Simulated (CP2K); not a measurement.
# TeAs (Fm-3m) in CP2K: a series of runs

The runs below take TeAs through single point, equation of state, with LDA.

All numbers are computed with CP2K 2026.2; they aren't measurements. Logs are shortened: lines on timing, memory, paths and dates and some standing lists are left out, and cuts for length are marked.

## (1) The structure

Symmetry: Fm-3m, No. 225, cubic system. The conventional cell has a = 5.935 Å, b = 5.935 Å, c = 5.935 Å, α = 90.00°, β = 90.00°, γ = 90.00°. Te (site symmetry m-3m) is surrounded by 6 As at 2.97 Å. As (site symmetry m-3m) has 6 Te at 2.97 Å as nearest neighbours.

The cell comes from a database or a generator and needn't be the stable form of this composition.

## (2) Single point, LDA, 26.14 Å³/atom

File teas_eos.inp:

```
&GLOBAL
  PROJECT teas_eos
  RUN_TYPE ENERGY_FORCE
  PRINT_LEVEL LOW
&END GLOBAL
&FORCE_EVAL
  METHOD QS
  STRESS_TENSOR ANALYTICAL
  &DFT
    BASIS_SET_FILE_NAME BASIS_MOLOPT_UZH
    POTENTIAL_FILE_NAME GTH_POTENTIALS
    &MGRID
      CUTOFF 450
      REL_CUTOFF 60
      NGRIDS 4
    &END MGRID
    &QS
      METHOD GPW
      EPS_DEFAULT 1.0E-9
    &END QS
    &KPOINTS
      SCHEME MONKHORST-PACK 8 8 8
      GAMMA_CENTERED T
      SYMMETRY T
      SYMMETRY_BACKEND SPGLIB
    &END KPOINTS
    &SCF
      SCF_GUESS ATOMIC
      EPS_SCF 1.0E-6
      MAX_SCF 100
      ADDED_MOS 10
      CHOLESKY OFF
      EPS_EIGVAL 1.0E-7
      &DIAGONALIZATION ON
        ALGORITHM STANDARD
      &END DIAGONALIZATION
      &MIXING ON
        METHOD BROYDEN_MIXING
        ALPHA 0.4
        BETA 1.5
        NBUFFER 8
      &END MIXING
      &SMEAR ON
        METHOD FERMI_DIRAC
        ELECTRONIC_TEMPERATURE 1160.45
      &END SMEAR
    &END SCF
    &XC
      &XC_FUNCTIONAL
        &LDA_X
        &END LDA_X
        &LDA_C_PW
        &END LDA_C_PW
      &END XC_FUNCTIONAL
    &END XC
    &PRINT
      &KPOINTS ON
      &END KPOINTS
      &MULLIKEN ON
      &END MULLIKEN
      &MO ON
        ENERGIES T
        OCCUPATION_NUMBERS T
        &EACH
          QS_SCF 0
        &END EACH
        ADD_LAST NUMERIC
      &END MO
    &END PRINT
  &END DFT
  &SUBSYS
    &CELL
      A 4.1969149200 0.0000000000 0.0000000000
      B 2.0984574600 3.6346349382 0.0000000000
      C 2.0984574600 1.2115449794 3.4267666826
      PERIODIC XYZ
    &END CELL
    &COORD
      SCALED
      Te  0.5000000000 0.5000000000 0.5000000000
      As  0.0000000000 0.0000000000 0.0000000000
    &END COORD
    &KIND Te
      BASIS_SET TZVP-MOLOPT-PBE-GTH-q6
      POTENTIAL GTH-PADE-q6
    &END KIND
    &KIND As
      BASIS_SET TZVP-MOLOPT-PBE-GTH-q5
      POTENTIAL GTH-PADE-q5
    &END KIND
    &PRINT
      &ATOMIC_COORDINATES ON
      &END ATOMIC_COORDINATES
      &CELL ON
      &END CELL
    &END PRINT
  &END SUBSYS
  &PRINT
    &FORCES ON
    &END FORCES
    &STRESS_TENSOR ON
    &END STRESS_TENSOR
  &END PRINT
&END FORCE_EVAL
```

Potentials or basis: GTH_POTENTIALS Te GTH-PADE-q6, As GTH-PADE-q5; TZVP-MOLOPT-PBE-GTH basis.

Command:

```
OMP_NUM_THREADS=1 cp2k.psmp -i teas_eos.inp -o teas_eos.out
```

teas_eos.out:

```text

 CP2K| version string:                                       CP2K version 2026.2
 CP2K| Input file name                                              teas_eos.inp

 GLOBAL| Force Environment number                                              1
 GLOBAL| Basis set file name                                    BASIS_MOLOPT_UZH
 GLOBAL| Potential file name                                      GTH_POTENTIALS
 GLOBAL| MM Potential file name                                     MM_POTENTIAL
 GLOBAL| Coordinate file name                                      __STD_INPUT__
 GLOBAL| Method name                                                        CP2K
 GLOBAL| Project name                                                   teas_eos
 GLOBAL| Run type                                                   ENERGY_FORCE
 GLOBAL| FFT library                                                       FFTW3
[... 6 lines left out ...]
 GLOBAL| Total number of message passing processes                             1
 GLOBAL| Number of threads for this process                                    1
 GLOBAL| CPU model name                          Intel(R) Xeon(R) Platinum 8488C

 CELL| Volume [angstrom^3]:                                            52.272768
 CELL| Vector a [angstrom]:       4.197     0.000     0.000   |a| =     4.196915
 CELL| Vector b [angstrom]:       2.098     3.635     0.000   |b| =     4.196915
 CELL| Vector c [angstrom]:       2.098     1.212     3.427   |c| =     4.196915
 CELL| Angle (b,c), alpha [degree]:                                    60.000000
 CELL| Angle (a,c), beta  [degree]:                                    60.000000
 CELL| Angle (a,b), gamma [degree]:                                    60.000000
 CELL| Numerically orthorhombic:                                              NO
 CELL| Periodicity                                                           XYZ

 CELL_REF| Volume [angstrom^3]:                                        52.272768
 CELL_REF| Vector a [angstrom     4.197     0.000     0.000   |a| =     4.196915
 CELL_REF| Vector b [angstrom     2.098     3.635     0.000   |b| =     4.196915
 CELL_REF| Vector c [angstrom     2.098     1.212     3.427   |c| =     4.196915
 CELL_REF| Angle (b,c), alpha [degree]:                                60.000000
 CELL_REF| Angle (a,c), beta  [degree]:                                60.000000
 CELL_REF| Angle (a,b), gamma [degree]:                                60.000000
 CELL_REF| Numerically orthorhombic:                                          NO
 CELL_REF| Periodicity                                                       XYZ
[... 9 lines left out ...]
 TOTAL NUMBERS AND MAXIMUM NUMBERS

  Total number of            - Atomic kinds:                                   2
                             - Atoms:                                          2
                             - Shell sets:                                     2
                             - Shells:                                        14
                             - Primitive Cartesian functions:                  8
                             - Cartesian basis functions:                     36
                             - Spherical basis functions:                     34

  Maximum angular momentum of- Orbital basis functions:                        2
[... 93 lines left out ...]
     4 Broy./Diag. 0.40E+00    0.7     0.00348524       -14.6225705028  5.02E-02
     5 Broy./Diag. 0.40E+00    0.7     0.00108870       -14.6094169706  1.32E-02
     6 Broy./Diag. 0.40E+00    0.7     0.00022883       -14.6060087909  3.41E-03
     7 Broy./Diag. 0.40E+00    0.8     0.00001915       -14.6056361588  3.73E-04
     8 Broy./Diag. 0.40E+00    1.4     0.00005888       -14.6056310957  5.06E-06
     9 Broy./Diag. 0.40E+00    1.4     0.00000325       -14.6055844420  4.67E-05
    10 Broy./Diag. 0.40E+00    1.4     0.00000487       -14.6055700469  1.44E-05
    11 Broy./Diag. 0.40E+00    1.4     0.00000132       -14.6055634293  6.62E-06
    12 Broy./Diag. 0.40E+00    1.5     0.00000036       -14.6055622212  1.21E-06

  *** SCF run converged in    12 steps ***

  Electronic density on regular grids:        -10.9999999994        0.0000000006
  Core density on regular grids:               10.9999999743       -0.0000000257
  Total charge density on r-space grids:       -0.0000000251
  Total charge density g-space grids:          -0.0000000251

  Overlap energy of the core charge distribution:               0.00000000001507
  Self energy of the core charge distribution:                -31.22383656774748
  Core Hamiltonian energy:                                      6.44324496334879
  Hartree energy:                                              13.52596708479021
  Exchange-correlation energy:                                 -3.34981420741227
  Electronic entropic energy:                                  -0.00112349411979
  Fermi energy:                                                 0.20020618085131

  Total energy:                                               -14.60556222115633
  Total energy (extrapolated to T->0):                        -14.60500047409644

 MO| EIGENVALUES AND OCCUPATION NUMBERS FOR K POINT 1
 MO|
 MO|  Index      Eigenvalue [a.u.]        Eigenvalue [eV]             Occupation
 MO|      1              -0.267636              -7.282744               2.000000
 MO|      2              -0.175962              -4.788181               2.000000
 MO|      3               0.125464               3.414062               2.000000
 MO|      4               0.125465               3.414064               2.000000
 MO|      5               0.143833               3.913898               2.000000
 MO|      6               0.180430               4.909756               1.990839
[... 284 lines left out ...]
 MO|      5               0.130857               3.560794               2.000000
 MO|      6               0.197033               5.361551               1.406724
[... 8 lines left out ...]
 MO|     15               0.765807              20.838673               0.000000
 MO|     16               0.829236              22.564662               0.000000
 MO| Sum:                                                              11.406724
 MO| E(Fermi):            0.200206 a.u.          5.447887 eV

 [... the levels of further k-points ...]

 !-----------------------------------------------------------------------------!
                     Mulliken Population Analysis

 #  Atom  Element  Kind  Atomic population                           Net charge
       1     Te       1          5.920801                              0.079199
       2     As       2          5.079199                             -0.079199
 # Total charge                             11.000000                 -0.000000

 !-----------------------------------------------------------------------------!

 ENERGY| Total FORCE_EVAL ( QS ) energy [hartree]            -14.605561902991072

 FORCES| Atomic forces [hartree/bohr]
 FORCES|   Atom     x               y               z               |f|
 FORCES|      1 -3.24748649E-13  2.64420288E-14 -2.77292776E-13   4.27845941E-13
 FORCES|      2  6.21510937E-15  2.18601543E-15  2.37335450E-15   7.00278941E-15
 FORCES| Sum    -3.18533540E-13  2.86280442E-14 -2.74919421E-13
 FORCES| Total atomic force                                       4.21739101E-13

 STRESS| Analytical stress tensor [bar]
 STRESS|                        x                   y                   z
 STRESS|      x       -3.35494873776E+04  -8.34436555870E-04   1.33044213567E-02
 STRESS|      y       -8.34436555870E-04  -3.35492754738E+04  -1.92917384882E-01
 STRESS|      z        1.33044213567E-02  -1.92917384882E-01  -3.35481112926E+04
 STRESS| 1/3 Trace                                            -3.35489580480E+04
 STRESS| Determinant                                          -3.77604454933E+13

 STRESS| Eigenvectors and eigenvalues of the analytical stress tensor [bar]
 STRESS|                        1                   2                   3
 STRESS| Eigenvalues  -3.35494875119E+04  -3.35493066003E+04  -3.35480800318E+04
 STRESS|      x           0.999929907301      0.007163452278      0.009426846576
 STRESS|      y          -0.005570392697      0.987211988593     -0.159315599689
 STRESS|      z          -0.010447545650      0.159251921591      0.987182695482
```

Run time: 16 s. Hardware: 1 thread of Intel Xeon Platinum 8488C (Sapphire Rapids), shared host; peak memory 0.3 GiB.

What came out:

- Free energy: -397.4376 eV
- Pressure: -3.4 GPa
- Band gap on the k mesh: none (metal or under the smearing width)
- Mulliken charges: Te +0.08; As -0.08 e

Caveat: Mulliken charges move with the basis; the basis of atomic orbitals isn't converged, which shifts pressures, moduli and gaps.

## (3) Single point, LDA, 25.61 Å³/atom (volume scaled by 0.98)

teas_eos.inp: that of step 2 with these lines changed.

```diff
@@ -11,2 +11,3 @@
     POTENTIAL_FILE_NAME GTH_POTENTIALS
+    WFN_RESTART_FILE_NAME previous-RESTART.kp
     &MGRID
@@ -27,3 +28,3 @@
     &SCF
-      SCF_GUESS ATOMIC
+      SCF_GUESS RESTART
       EPS_SCF 1.0E-6
@@ -72,5 +73,5 @@
     &CELL
-      A 4.1969149200 0.0000000000 0.0000000000
-      B 2.0984574600 3.6346349382 0.0000000000
-      C 2.0984574600 1.2115449794 3.4267666826
+      A 4.1687468571 0.0000000000 0.0000000000
+      B 2.0843734285 3.6102406801 0.0000000000
+      C 2.0843734285 1.2034135600 3.4037675555
       PERIODIC XYZ
```

Potentials or basis: GTH_POTENTIALS Te GTH-PADE-q6, As GTH-PADE-q5; TZVP-MOLOPT-PBE-GTH basis.

Command:

```
OMP_NUM_THREADS=1 cp2k.psmp -i teas_eos.inp -o teas_eos.out
```

Run time: 14 s. Hardware: 1 thread of Intel Xeon Platinum 8488C (Sapphire Rapids), shared host; peak memory 0.29 GiB.

It converged, with:

```yaml
Free_energy: -397.4555 eV
Pressure: -2.1 GPa
Band_gap_on_the_k_mesh: none (metal or under the smearing width)
Mulliken_charges: Te +0.09; As -0.09 e
```

Caveat: Mulliken charges move with the basis; the basis of atomic orbitals isn't converged, which shifts pressures, moduli and gaps.

## (4) Single point, LDA, 26.66 Å³/atom (volume scaled by 1.02)

teas_eos.inp: that of step 3 with these lines changed.

```diff
@@ -73,5 +73,5 @@
     &CELL
-      A 4.1687468571 0.0000000000 0.0000000000
-      B 2.0843734285 3.6102406801 0.0000000000
-      C 2.0843734285 1.2034135600 3.4037675555
+      A 4.2247098686 0.0000000000 0.0000000000
+      B 2.1123549343 3.6587060698 0.0000000000
+      C 2.1123549343 1.2195686899 3.4494611631
       PERIODIC XYZ
```

Command:

```
OMP_NUM_THREADS=1 cp2k.psmp -i teas_eos.inp -o teas_eos.out
```

Wall time 12 s (1 thread of Intel Xeon Platinum 8488C (Sapphire Rapids), shared host); peak memory 0.29 GiB.

It converged, with:

- Free energy: -397.4120 eV
- Pressure: -4.5 GPa
- Band gap on the k mesh: none (metal or under the smearing width)
- Mulliken charges: Te +0.07; As -0.07 e

Caveat: Mulliken charges move with the basis; the basis of atomic orbitals isn't converged, which shifts pressures, moduli and gaps.

## (5) Single point, LDA, 25.09 Å³/atom (volume scaled by 0.96)

teas_eos.inp: that of step 4 with these lines changed.

```diff
@@ -73,5 +73,5 @@
     &CELL
-      A 4.2247098686 0.0000000000 0.0000000000
-      B 2.1123549343 3.6587060698 0.0000000000
-      C 2.1123549343 1.2195686899 3.4494611631
+      A 4.1401929003 0.0000000000 0.0000000000
+      B 2.0700964501 3.5855122281 0.0000000000
+      C 2.0700964501 1.1951707427 3.3804533474
       PERIODIC XYZ
```

Command:

```
OMP_NUM_THREADS=1 cp2k.psmp -i teas_eos.inp -o teas_eos.out
```

Run time: 17 s. Hardware: 1 thread of Intel Xeon Platinum 8488C (Sapphire Rapids), shared host; peak memory 0.3 GiB.

The run converged. Its results:

```
Free energy            : -397.4649 eV
Pressure               : -0.7 GPa
Band gap on the k mesh : none (metal or under the smearing width)
Mulliken charges       : Te +0.10; As -0.10 e
```

Caveat: Mulliken charges move with the basis; the basis of atomic orbitals isn't converged, which shifts pressures, moduli and gaps.

## (6) Single point, LDA, 27.18 Å³/atom (volume scaled by 1.04)

teas_eos.inp: that of step 5 with these lines changed.

```diff
@@ -73,5 +73,5 @@
     &CELL
-      A 4.1401929003 0.0000000000 0.0000000000
-      B 2.0700964501 3.5855122281 0.0000000000
-      C 2.0700964501 1.1951707427 3.3804533474
+      A 4.2521438182 0.0000000000 0.0000000000
+      B 2.1260719091 3.6824645671 0.0000000000
+      C 2.1260719091 1.2274881890 3.4718608892
       PERIODIC XYZ
```

Potentials or basis: GTH_POTENTIALS Te GTH-PADE-q6, As GTH-PADE-q5; TZVP-MOLOPT-PBE-GTH basis.

Command:

```
OMP_NUM_THREADS=1 cp2k.psmp -i teas_eos.inp -o teas_eos.out
```

Wall time 13 s (1 thread of Intel Xeon Platinum 8488C (Sapphire Rapids), shared host); peak memory 0.33 GiB.

It converged, with:

| Quantity | Value |
| --- | --- |
| Free energy | -397.3797 eV |
| Pressure | -5.4 GPa |
| Band gap on the k mesh | none (metal or under the smearing width) |
| Mulliken charges | Te +0.06; As -0.06 e |

Caveat: Mulliken charges move with the basis; the basis of atomic orbitals isn't converged, which shifts pressures, moduli and gaps.

## (7) Single point, LDA, 24.57 Å³/atom (volume scaled by 0.94)

teas_eos.inp: that of step 6 with these lines changed.

```diff
@@ -73,5 +73,5 @@
     &CELL
-      A 4.2521438182 0.0000000000 0.0000000000
-      B 2.1260719091 3.6824645671 0.0000000000
-      C 2.1260719091 1.2274881890 3.4718608892
+      A 4.1112395551 0.0000000000 0.0000000000
+      B 2.0556197775 3.5604378957 0.0000000000
+      C 2.0556197775 1.1868126319 3.3568130401
       PERIODIC XYZ
```

Command:

```
OMP_NUM_THREADS=1 cp2k.psmp -i teas_eos.inp -o teas_eos.out
```

It took 16 s on 1 thread of Intel Xeon Platinum 8488C (Sapphire Rapids), shared host; peak memory 0.29 GiB.

The run converged. Its results:

```yaml
Free_energy: -397.4648 eV
Pressure: 0.8 GPa
Band_gap_on_the_k_mesh: none (metal or under the smearing width)
Mulliken_charges: Te +0.11; As -0.11 e
```

Caveat: Mulliken charges move with the basis; the basis of atomic orbitals isn't converged, which shifts pressures, moduli and gaps.

## (8) Single point, LDA, 27.70 Å³/atom (volume scaled by 1.06)

teas_eos.inp: that of step 7 with these lines changed.

```diff
@@ -73,5 +73,5 @@
     &CELL
-      A 4.1112395551 0.0000000000 0.0000000000
-      B 2.0556197775 3.5604378957 0.0000000000
-      C 2.0556197775 1.1868126319 3.3568130401
+      A 4.2792282670 0.0000000000 0.0000000000
+      B 2.1396141335 3.7059203878 0.0000000000
+      C 2.1396141335 1.2353067959 3.4939752490
       PERIODIC XYZ
```

Command:

```
OMP_NUM_THREADS=1 cp2k.psmp -i teas_eos.inp -o teas_eos.out
```

Run time: 16 s. Hardware: 1 thread of Intel Xeon Platinum 8488C (Sapphire Rapids), shared host; peak memory 0.32 GiB.

It converged, with:

| Property | Result |
| --- | --- |
| Free energy | -397.3414 eV |
| Pressure | -6.3 GPa |
| Band gap on the k mesh | none (metal or under the smearing width) |
| Mulliken charges | Te +0.05; As -0.05 e |

Caveat: Mulliken charges move with the basis; the basis of atomic orbitals isn't converged, which shifts pressures, moduli and gaps.

## (9) Equation of state, LDA

Potentials or basis: GTH_POTENTIALS Te GTH-PADE-q6, As GTH-PADE-q5; TZVP-MOLOPT-PBE-GTH basis.

This step only gathers the single runs of the series.

What came out:

```
Equilibrium volume                      : 24.83 Å³/atom
Bulk modulus                            : 74 GPa
Pressure derivative of the bulk modulus : 4.5
```

Energy against volume, from the lowest point:
| volume (Å³/atom) | energy (meV/atom) |
| --- | --- |
| 24.568 | 0.06 |
| 25.091 | 0.00 |
| 25.614 | 4.72 |
| 26.136 | 13.70 |
| 26.659 | 26.47 |
| 27.182 | 42.61 |
| 27.705 | 61.76 |

Caveat: the basis of atomic orbitals isn't converged, which shifts pressures, moduli and gaps. The run has no spin-orbit coupling, so splittings on Te are missing.
